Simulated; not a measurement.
# TiNH2 (quartet): one geometry, many settings

Aim: run TiNH2 (quartet) at one geometry under a spread of methods and options, and see what each costs and gives.

Computed with an electronic-structure code, Gaussian basis. Level: the settings change from run to run.

34 further runs of the same task are left out: 15 for a known fault of the program, 9 that didn't finish, 10 set aside as unsound or not needed.

## (1) What is computed

The geometry is a PBE0/def2-TZVP stationary point (not a proven minimum) of the parent state, kept for this charge and spin.

4 atoms, charge 0, spin multiplicity 4.

Atoms are counted from 1 here; the program's logs count them from 0.

Bond lengths: Ti1–N2 2.417 Å, N2–H3 1.025 Å, N2–H4 1.025 Å. Angles: Ti1–N2–H3 126.9°, Ti1–N2–H4 126.9°, H3–N2–H4 106.2°.

## (2) CCSD(T) on ROHF/def2-SVP

File in.yaml:

```yaml
crystal:
  periodic: [false, false, false]
  atoms:
    - {symbol: Ti, position_ang: [0.000000, 0.000000, -0.625607]}
    - {symbol: N, position_ang: [0.000000, 0.000000, 1.791593]}
    - {symbol: H, position_ang: [0.000000, 0.819700, 2.406693]}
    - {symbol: H, position_ang: [0.000000, -0.819700, 2.406693]}
basis:
  gaussian: {orbitals: def2-SVP}
magnetization: {spin_polarized: false, initial_magnetization: 3}
correlation: {method: ccsd_t, electrons: outside_noble_gas}
scf: {lower_state_search: off}
```

Run with:

```sh
$ dft run in.yaml --threads 1 --pin off --events-out ev --progress --plain --max-ram 2393MiB
```

The log of the run:

```text
Functional definition: HF
  name "HF"
  cite "Fock, Z. Phys. 61, 126 (1930) doi:10.1007/BF01340294"
  parent pbe
  exchange = exact_x
  correlation = 0
these checks for a lower state are left out or cut short: stability, starts, cluster_reference, orbital_swaps, neighbouring_geometries, increment
600 factors; integrals over basis functions are off by at most 4.8e-4 eV
mean field evaluation 1: about -24589.9968 eV, gradient 3.8e1 eV
mean field evaluation 2: about -24590.0407 eV, gradient 3.8e1 eV
mean field evaluation 4: about -24593.7736 eV, gradient 1.6e1 eV
mean field evaluation 8: about -24594.8772 eV, gradient 5.6e-1 eV
mean field evaluation 16: about -24594.8996 eV, gradient 2.9e-4 eV
mean field -24594.89963828 eV, -903.8458906852 hartree, gradient 4.0e-6 eV, S^2 3.750000; 0 other end points of the search recorded, 0 dependent functions left out
10 core orbitals not correlated: weight in the atoms' cores, before any rotation towards them, 1.000 or more for the frozen orbitals, at most 0.000 for the correlated occupied ones
reference -24594.89963828 eV, -903.8458906852 hartree; 7, 4 occupied and 38, 41 virtual orbitals, 600 factors
second order -5.52339124 eV of doubles, -0.00363209 eV of singles
cycle   1  -5.72332058 eV  change   -2.0e-1 eV  update   7.1e-2
cycle   2  -5.89578980 eV  change   -1.7e-1 eV  update   2.9e-2
cycle   3  -5.97297900 eV  change   -7.7e-2 eV  update   2.4e-2
cycle   4  -5.98295943 eV  change   -1.0e-2 eV  update   1.2e-2
cycle   5  -5.98026713 eV  change    2.7e-3 eV  update   7.6e-3
cycle   6  -5.98372261 eV  change   -3.5e-3 eV  update   4.7e-3
cycle   7  -5.98646346 eV  change   -2.7e-3 eV  update   3.6e-3
cycle   8  -5.98812674 eV  change   -1.7e-3 eV  update   3.0e-3
cycle   9  -5.98922629 eV  change   -1.1e-3 eV  update   2.7e-3
cycle  10  -5.98981041 eV  change   -5.8e-4 eV  update   2.5e-3
cycle  11  -5.99242551 eV  change   -2.6e-3 eV  update   2.3e-3
cycle  12  -5.99464465 eV  change   -2.2e-3 eV  update   2.0e-3
cycle  13  -5.99832975 eV  change   -3.7e-3 eV  update   1.7e-3
cycle  14  -6.00108434 eV  change   -2.8e-3 eV  update   1.3e-3
cycle  15  -6.00277469 eV  change   -1.7e-3 eV  update   8.9e-4
cycle  16  -6.00342266 eV  change   -6.5e-4 eV  update   5.5e-4
cycle  17  -6.00376517 eV  change   -3.4e-4 eV  update   3.3e-4
cycle  18  -6.00405097 eV  change   -2.9e-4 eV  update   2.4e-4
cycle  19  -6.00416189 eV  change   -1.1e-4 eV  update   1.5e-4
cycle  20  -6.00422186 eV  change   -6.0e-5 eV  update   9.4e-5
cycle  21  -6.00423722 eV  change   -1.5e-5 eV  update   6.1e-5
cycle  22  -6.00424218 eV  change   -5.0e-6 eV  update   4.1e-5
cycle  23  -6.00425525 eV  change   -1.3e-5 eV  update   2.8e-5
cycle  24  -6.00426447 eV  change   -9.2e-6 eV  update   2.2e-5
cycle  25  -6.00426858 eV  change   -4.1e-6 eV  update   1.7e-5
cycle  26  -6.00427175 eV  change   -3.2e-6 eV  update   1.4e-5
cycle  27  -6.00427671 eV  change   -5.0e-6 eV  update   1.3e-5
cycle  28  -6.00428067 eV  change   -4.0e-6 eV  update   1.1e-5
cycle  29  -6.00429154 eV  change   -1.1e-5 eV  update   1.0e-5
cycle  30  -6.00430529 eV  change   -1.4e-5 eV  update   8.7e-6
cycle  31  -6.00431808 eV  change   -1.3e-5 eV  update   7.0e-6
cycle  32  -6.00432685 eV  change   -8.8e-6 eV  update   5.6e-6
cycle  33  -6.00433385 eV  change   -7.0e-6 eV  update   4.1e-6
cycle  34  -6.00433758 eV  change   -3.7e-6 eV  update   2.6e-6
perturbative correction -0.18261813 eV, -0.0067110925 hartree
Total energy: -24601.08659399 eV, -904.0732571139 hartree
Checks for a lower state left out: stability, starts, cluster_reference, orbital_swaps, neighbouring_geometries, increment
```

Wall time 1.6 s (1 thread of Arm Neoverse V2, shared host).

From the report: correlation -6.1870 eV; T1 0.036; largest double amplitude 0.14.

## (3) HF/def2-SVP

Edit in.yaml of step 2 so:

```diff
@@ -8,5 +8,7 @@
 basis:
-  gaussian: {orbitals: def2-SVP}
-magnetization: {spin_polarized: false, initial_magnetization: 3}
-correlation: {method: ccsd_t, electrons: outside_noble_gas}
+  gaussian: {orbitals: def2-SVP, fitting: {mean_field: def2-universal-jkfit}}
+magnetization: {spin_polarized: true, initial_magnetization: 3}
+hamiltonian: {xc: hf}
+accuracy: high
 scf: {lower_state_search: off}
+output: {orbitals: {seedname: orbitals}}
```

The command is unchanged.

The log of the run:

```text
Functional definition: HF
  name "HF"
  cite "Fock, Z. Phys. 61, 126 (1930) doi:10.1007/BF01340294"
  parent pbe
  exchange = exact_x
  correlation = 0
these checks for a lower state are left out or cut short: stability, starts, cluster_reference, orbital_swaps, neighbouring_geometries, increment
377 factors; integrals over basis functions are off by at most 2.2e-1 eV
mean field evaluation 1: about -24590.1547 eV, gradient 2.8e1 eV
mean field evaluation 2: about -24593.0271 eV, gradient 1.9e1 eV
mean field evaluation 4: about -24594.8684 eV, gradient 1.2e0 eV
mean field evaluation 8: about -24594.9686 eV, gradient 2.8e-1 eV
mean field -24594.97863353 eV, -903.8487937068 hartree, gradient 1.8e-8 eV, S^2 3.754244; 0 other end points of the search recorded, 0 dependent functions left out
reference -24594.97863353 eV, -903.8487937068 hartree; 17, 14 occupied and 38, 41 virtual orbitals, 377 factors
Total energy: -24594.97863353 eV, -903.8487937068 hartree
Checks for a lower state left out: stability, starts, cluster_reference, orbital_swaps, neighbouring_geometries, increment
```

It took 0.24 s on 1 thread of Arm Neoverse V2, shared host.

From the report: ⟨S²⟩ of the determinant 3.754 (pure quartet: 3.75).

## (4) CASCI(5,6)/STO-3G

File in.yaml:

```yaml
crystal:
  periodic: [false, false, false]
  atoms:
    - {symbol: Ti, position_ang: [0.000000, 0.000000, -0.625607]}
    - {symbol: N, position_ang: [0.000000, 0.000000, 1.791593]}
    - {symbol: H, position_ang: [0.000000, 0.819700, 2.406693]}
    - {symbol: H, position_ang: [0.000000, -0.819700, 2.406693]}
basis:
  gaussian: {orbitals: STO-3G}
magnetization: {spin_polarized: false, initial_magnetization: 3}
correlation: {active_space: {window: {electrons: 5, orbitals: 6}, fixed_orbitals: true, states: [{multiplicity: 4, weights: [1, 0.5, 1]}], root: 1}}
accuracy: high
output: {forces: true}
```

The command is unchanged.

The log of the run:

```text
Functional definition: HF
  name "HF"
  cite "Fock, Z. Phys. 61, 126 (1930) doi:10.1007/BF01340294"
  parent pbe
  exchange = exact_x
  correlation = 0
489 factors; integrals over basis functions are off by at most 4.8e-9 eV
mean field evaluation 1: about -24336.2139 eV, gradient 2.2e1 eV
mean field evaluation 2: about -24336.2717 eV, gradient 2.2e1 eV
mean field evaluation 4: about -24338.8644 eV, gradient 2.4e0 eV
mean field evaluation 8: about -24339.1605 eV, gradient 3.0e-1 eV
mean field evaluation 16: about -24339.1673 eV, gradient 2.7e-8 eV
mean field evaluation 32: about -24339.1990 eV, gradient 1.2e-8 eV
mean field evaluation 64: about -24337.8173 eV, gradient 2.6e-1 eV
mean field evaluation 96: about -24339.0239 eV, gradient 1.2e-7 eV
mean field evaluation 128: about -24339.1990 eV, gradient 2.0e-4 eV
mean field evaluation 160: about -24339.1665 eV, gradient 1.1e-2 eV
mean field evaluation 192: about -24337.8585 eV, gradient 3.6e-1 eV
mean field evaluation 224: about -24337.7725 eV, gradient 4.0e-1 eV
mean field evaluation 256: about -24339.1970 eV, gradient 1.6e-1 eV
mean field evaluation 288: about -24338.9372 eV, gradient 2.9e0 eV
mean field evaluation 320: about -24339.1990 eV, gradient 5.1e-3 eV
mean field evaluation 352: about -24339.1985 eV, gradient 7.2e-2 eV
mean field evaluation 384: about -24337.4881 eV, gradient 1.9e0 eV
mean field evaluation 416: about -24337.8091 eV, gradient 3.6e-3 eV
mean field evaluation 448: about -24338.9765 eV, gradient 9.8e-3 eV
mean field evaluation 480: about -24339.1990 eV, gradient 3.8e-8 eV
mean field evaluation 512: about -24339.1673 eV, gradient 3.6e-8 eV
mean field -24339.19902674 eV, -894.4490665310 hartree, gradient 1.4e-11 eV, S^2 3.750000; 30 other end points of the search recorded, 0 dependent functions left out
reference -24339.19902674 eV, -894.4490665310 hartree; 17, 14 occupied and 8, 11 virtual orbitals, 489 factors
state -24339.21723730 eV, -894.4497357567 hartree
state -24337.66845820 eV, -894.3928191748 hartree
state -24337.48314067 eV, -894.3860088810 hartree
the calculation of the forces begins
WARN: the results are in doubt because the forces break the atoms' symmetry
Total energy: -24337.66845820 eV, -894.3928191748 hartree
Atom 0 at     0.000000     0.000000    -0.625607 Å, force     0.002176    -0.000000     7.397203 eV/Å
Atom 1 at     0.000000     0.000000     1.791593 Å, force    -0.010727    -0.000000    -6.335599 eV/Å
Atom 2 at     0.000000     0.819700     2.406693 Å, force     0.004276     0.103004    -0.530802 eV/Å
Atom 3 at     0.000000    -0.819700     2.406693 Å, force     0.004276    -0.103004    -0.530802 eV/Å
Dipole moment:     0.083051    -0.000000    -0.338348 e Å
In doubt: the forces break the atoms' symmetry
```

It took 3.2 s on 1 thread of Arm Neoverse V2, shared host.

From the report: 46 determinants; active occupations (of the averaged states) 2.00, 1.00, 0.71, 0.70, 0.34, 0.26. Mind the lines of doubt at the end of the log.

## (5) CASSCF(9,7)/STO-3G

File in.yaml:

```yaml
crystal:
  periodic: [false, false, false]
  atoms:
    - {symbol: Ti, position_ang: [0.000000, 0.000000, -0.625607]}
    - {symbol: N, position_ang: [0.000000, 0.000000, 1.791593]}
    - {symbol: H, position_ang: [0.000000, 0.819700, 2.406693]}
    - {symbol: H, position_ang: [0.000000, -0.819700, 2.406693]}
basis:
  gaussian: {orbitals: STO-3G, fitting: {mean_field: def2-universal-jkfit}}
magnetization: {spin_polarized: false, initial_magnetization: 3}
correlation: {active_space: {window: {electrons: 9, orbitals: 7}}}
scf: {lower_state_search: light}
```

Launched as before.

The log of the run:

```text
Functional definition: HF
  name "HF"
  cite "Fock, Z. Phys. 61, 126 (1930) doi:10.1007/BF01340294"
  parent pbe
  exchange = exact_x
  correlation = 0
377 factors; integrals over basis functions are off by at most 1.1e-2 eV
mean field evaluation 1: about -24336.2781 eV, gradient 2.2e1 eV
mean field evaluation 2: about -24338.1558 eV, gradient 1.0e1 eV
mean field evaluation 4: about -24339.0826 eV, gradient 1.1e0 eV
mean field evaluation 8: about -24339.1812 eV, gradient 4.9e-5 eV
mean field evaluation 16: about -24339.2129 eV, gradient 1.0e-4 eV
mean field evaluation 32: about -24337.4874 eV, gradient 2.8e0 eV
mean field evaluation 64: about -24338.0042 eV, gradient 1.7e-1 eV
mean field evaluation 96: about -24339.2129 eV, gradient 5.3e-3 eV
mean field evaluation 128: about -24337.9188 eV, gradient 2.7e0 eV
mean field evaluation 160: about -24339.2115 eV, gradient 1.9e-1 eV
mean field evaluation 192: about -24337.5311 eV, gradient 1.5e0 eV
mean field evaluation 224: about -24339.1627 eV, gradient 5.4e-4 eV
mean field evaluation 256: about -24339.1624 eV, gradient 1.1e0 eV
mean field -24339.21293798 eV, -894.4495777598 hartree, gradient 2.4e-6 eV, S^2 3.750000; 28 other end points of the search recorded, 0 dependent functions left out
reference -24339.21293798 eV, -894.4495777598 hartree; 17, 14 occupied and 8, 11 virtual orbitals, 377 factors
state -24339.71399442 eV, -894.4679912441 hartree
Total energy: -24339.71399442 eV, -894.4679912441 hartree
```

It took 15 s on 1 thread of Arm Neoverse V2, shared host.

From the report: 245 determinants; active occupations 2.00, 2.00, 1.98, 1.00, 1.00, 1.00, 0.02.

## (6) MRCISD+Q(5,8)/STO-3G

File in.yaml:

```yaml
crystal:
  periodic: [false, false, false]
  atoms:
    - {symbol: Ti, position_ang: [0.000000, 0.000000, -0.625607]}
    - {symbol: N, position_ang: [0.000000, 0.000000, 1.791593]}
    - {symbol: H, position_ang: [0.000000, 0.819700, 2.406693]}
    - {symbol: H, position_ang: [0.000000, -0.819700, 2.406693]}
basis:
  gaussian: {orbitals: STO-3G}
magnetization: {spin_polarized: false, initial_magnetization: 3}
correlation: {method: fic_mrcisd_q, electrons: outside_noble_gas, active_space: {window: {electrons: 5, orbitals: 8}}}
accuracy: high
scf: {lower_state_search: off}
```

The command is unchanged.

The log of the run:

```text
Functional definition: HF
  name "HF"
  cite "Fock, Z. Phys. 61, 126 (1930) doi:10.1007/BF01340294"
  parent pbe
  exchange = exact_x
  correlation = 0
these checks for a lower state are left out or cut short: stability, starts, cluster_reference, orbital_swaps, neighbouring_geometries, increment
489 factors; integrals over basis functions are off by at most 4.8e-9 eV
mean field evaluation 1: about -24336.2139 eV, gradient 2.2e1 eV
mean field evaluation 2: about -24336.2717 eV, gradient 2.2e1 eV
mean field evaluation 4: about -24338.8644 eV, gradient 2.4e0 eV
mean field evaluation 8: about -24339.1605 eV, gradient 3.0e-1 eV
mean field evaluation 16: about -24339.1673 eV, gradient 2.7e-8 eV
mean field -24339.16731953 eV, -894.4479013125 hartree, gradient 2.7e-8 eV, S^2 3.750000; 0 other end points of the search recorded, 0 dependent functions left out
reference -24339.16731953 eV, -894.4479013125 hartree; 17, 14 occupied and 8, 11 virtual orbitals, 489 factors
state -24339.77957930 eV, -894.4704014442 hartree
contracted CI cycle   1: correlation 0.00000000 eV, 0.0000000000 hartree, residual 8.37e0 eV
contracted CI cycle   2: correlation -1.38326307 eV, -0.0508339802 hartree, residual 2.46e0 eV
contracted CI cycle   3: correlation -1.58821600 eV, -0.0583658613 hartree, residual 1.11e0 eV
contracted CI cycle   4: correlation -1.62717140 eV, -0.0597974459 hartree, residual 4.52e-1 eV
contracted CI cycle   5: correlation -1.63379262 eV, -0.0600407713 hartree, residual 1.90e-1 eV
contracted CI cycle   6: correlation -1.63488477 eV, -0.0600809073 hartree, residual 8.20e-2 eV
contracted CI cycle   7: correlation -1.63507483 eV, -0.0600878918 hartree, residual 3.42e-2 eV
contracted CI cycle   8: correlation -1.63511178 eV, -0.0600892497 hartree, residual 1.58e-2 eV
contracted CI cycle   9: correlation -1.63511997 eV, -0.0600895505 hartree, residual 8.19e-3 eV
contracted CI cycle  10: correlation -1.63512234 eV, -0.0600896378 hartree, residual 4.73e-3 eV
contracted CI cycle  11: correlation -1.63512310 eV, -0.0600896657 hartree, residual 2.61e-3 eV
contracted CI cycle  12: correlation -1.63512334 eV, -0.0600896743 hartree, residual 1.65e-3 eV
contracted CI cycle  13: correlation -1.63512345 eV, -0.0600896783 hartree, residual 1.05e-3 eV
contracted CI cycle  14: correlation -1.63512349 eV, -0.0600896799 hartree, residual 6.71e-4 eV
contracted CI cycle  15: correlation -1.63512351 eV, -0.0600896805 hartree, residual 4.30e-4 eV
contracted CI cycle  16: correlation -1.63512351 eV, -0.0600896808 hartree, residual 2.56e-4 eV
contracted CI cycle  17: correlation -1.63512352 eV, -0.0600896809 hartree, residual 1.33e-4 eV
contracted CI cycle  18: correlation -1.63512352 eV, -0.0600896809 hartree, residual 6.25e-5 eV
contracted CI cycle  19: correlation -1.63512352 eV, -0.0600896809 hartree, residual 3.02e-5 eV
contracted CI cycle  20: correlation -1.63512352 eV, -0.0600896809 hartree, residual 1.41e-5 eV
contracted CI cycle  21: correlation -1.63512352 eV, -0.0600896809 hartree, residual 6.51e-6 eV
contracted CI cycle  22: correlation -1.63512352 eV, -0.0600896809 hartree, residual 3.05e-6 eV
state -24339.77957930 eV, -894.4704014442 hartree; corrected -24341.52339967 eV, -894.5344856608 hartree
Total energy: -24341.52339967 eV, -894.5344856608 hartree
Checks for a lower state left out: stability, starts, cluster_reference, orbital_swaps, neighbouring_geometries, increment
```

Wall time 4.6 s (1 thread of Arm Neoverse V2, shared host).

From the report: 300 determinants; active occupations 1.98, 1.00, 0.55, 0.55, 0.45, 0.45, 0.02, 0.00.

## (7) BCCD(T)/def2-mTZVP

File in.yaml:

```yaml
crystal:
  periodic: [false, false, false]
  atoms:
    - {symbol: Ti, position_ang: [0.000000, 0.000000, -0.625607]}
    - {symbol: N, position_ang: [0.000000, 0.000000, 1.791593]}
    - {symbol: H, position_ang: [0.000000, 0.819700, 2.406693]}
    - {symbol: H, position_ang: [0.000000, -0.819700, 2.406693]}
basis:
  gaussian: {orbitals: def2-mTZVP}
magnetization: {spin_polarized: true, initial_magnetization: 3}
hamiltonian: {xc: {name: PBE0}}
correlation: {method: bccd_t, electrons: outside_noble_gas}
```

The command is unchanged.

The log of the run:

```text
Functional definition: PBE0
  name "PBE0"
  cite "Adamo & Barone, J. Chem. Phys. 110, 6158 (1999) doi:10.1063/1.478522"
  cite "Perdew, Burke & Ernzerhof, Phys. Rev. Lett. 77, 3865 (1996) doi:10.1103/PhysRevLett.77.3865"
  parent pbe
  parameter a = 0.25
  parameter kappa = 0.804
  parameter beta = 0.06672455060314922
  exchange = (1 - a)*pbe_x(kappa = kappa, mu = beta*pi^2/3) + a*exact_x
  correlation = pbe_c(beta = beta)
566 factors; integrals over basis functions are off by at most 1.0e-3 eV
mean field evaluation 1: about -24617.9471 eV, gradient 4.7e1 eV
mean field evaluation 2: about -24617.9621 eV, gradient 4.7e1 eV
mean field evaluation 4: about -24620.9389 eV, gradient 3.7e1 eV
mean field evaluation 8: about -24627.2743 eV, gradient 3.0e-1 eV
mean field evaluation 16: about -24627.2854 eV, gradient 7.8e-2 eV
mean field evaluation 32: about -24627.9276 eV, gradient 1.9e-1 eV
mean field evaluation 64: about -24627.2904 eV, gradient 1.0e-2 eV
mean field evaluation 96: about -24627.9116 eV, gradient 2.0e-1 eV
mean field evaluation 128: about -24627.9380 eV, gradient 2.4e-2 eV
mean field evaluation 160: about -24627.9380 eV, gradient 1.1e-2 eV
mean field evaluation 192: about -24528.0627 eV, gradient 8.6e1 eV
mean field -24627.93801781 eV, -905.0600287387 hartree, gradient 8.2e-9 eV, S^2 3.784613; 10 other end points of the search recorded, 0 dependent functions left out
10 core orbitals not correlated: weight in the atoms' cores, before any rotation towards them, 1.000 or more for the frozen orbitals, at most 0.000 for the correlated occupied ones
reference -24598.69071771 eV, -903.9852102843 hartree; 7, 4 occupied and 41, 44 virtual orbitals, 566 factors
second order -6.30103375 eV of doubles, -0.50479454 eV of singles
cycle   1  -6.41313041 eV  change    3.6e-1 eV  update   1.2e-1
cycle   2  -6.65382317 eV  change   -2.4e-1 eV  update   7.6e-2
cycle   3  -6.76777978 eV  change   -1.1e-1 eV  update   2.4e-2
cycle   4  -6.78795038 eV  change   -2.0e-2 eV  update   1.7e-2
cycle   5  -6.78683698 eV  change    1.1e-3 eV  update   1.1e-2
cycle   6  -6.78151187 eV  change    5.3e-3 eV  update   5.5e-3
cycle   7  -6.78219415 eV  change   -6.8e-4 eV  update   3.9e-3
cycle   8  -6.78380660 eV  change   -1.6e-3 eV  update   3.1e-3
cycle   9  -6.78515661 eV  change   -1.4e-3 eV  update   2.7e-3
cycle  10  -6.78539632 eV  change   -2.4e-4 eV  update   2.5e-3
cycle  11  -6.78678961 eV  change   -1.4e-3 eV  update   2.3e-3
cycle  12  -6.78848518 eV  change   -1.7e-3 eV  update   2.2e-3
cycle  13  -6.79107958 eV  change   -2.6e-3 eV  update   2.1e-3
cycle  14  -6.79530391 eV  change   -4.2e-3 eV  update   1.8e-3
cycle  15  -6.79901908 eV  change   -3.7e-3 eV  update   1.4e-3
cycle  16  -6.80124505 eV  change   -2.2e-3 eV  update   9.3e-4
cycle  17  -6.80198476 eV  change   -7.4e-4 eV  update   5.5e-4
cycle  18  -6.80214739 eV  change   -1.6e-4 eV  update   3.4e-4
cycle  19  -6.80235662 eV  change   -2.1e-4 eV  update   2.0e-4
cycle  20  -6.80230376 eV  change    5.3e-5 eV  update   1.0e-4
cycle  21  -6.80231955 eV  change   -1.6e-5 eV  update   5.9e-5
cycle  22  -6.80229381 eV  change    2.6e-5 eV  update   2.8e-5
cycle  23  -6.80228858 eV  change    5.2e-6 eV  update   1.6e-5
cycle  24  -6.80228841 eV  change    1.7e-7 eV  update   8.6e-6
cycle  25  -6.80228935 eV  change   -9.4e-7 eV  update   5.3e-6
cycle  26  -6.80228801 eV  change    1.3e-6 eV  update   4.0e-6
cycle  27  -6.80228470 eV  change    3.3e-6 eV  update   3.4e-6
cycle  28  -6.80228137 eV  change    3.3e-6 eV  update   2.8e-6
cycle  29  -6.80227786 eV  change    3.5e-6 eV  update   2.3e-6
cycle  30  -6.80227598 eV  change    1.9e-6 eV  update   1.9e-6
perturbative correction -0.24342085 eV, -0.0089455512 hartree
Total energy: -24605.73641454 eV, -904.2441348670 hartree
```

It took 28 s on 1 thread of Arm Neoverse V2, shared host.

From the report: ⟨S²⟩ of the determinant 3.785 (pure quartet: 3.75); correlation -7.0457 eV; largest double amplitude 0.12.

[end of part 1 of 2]
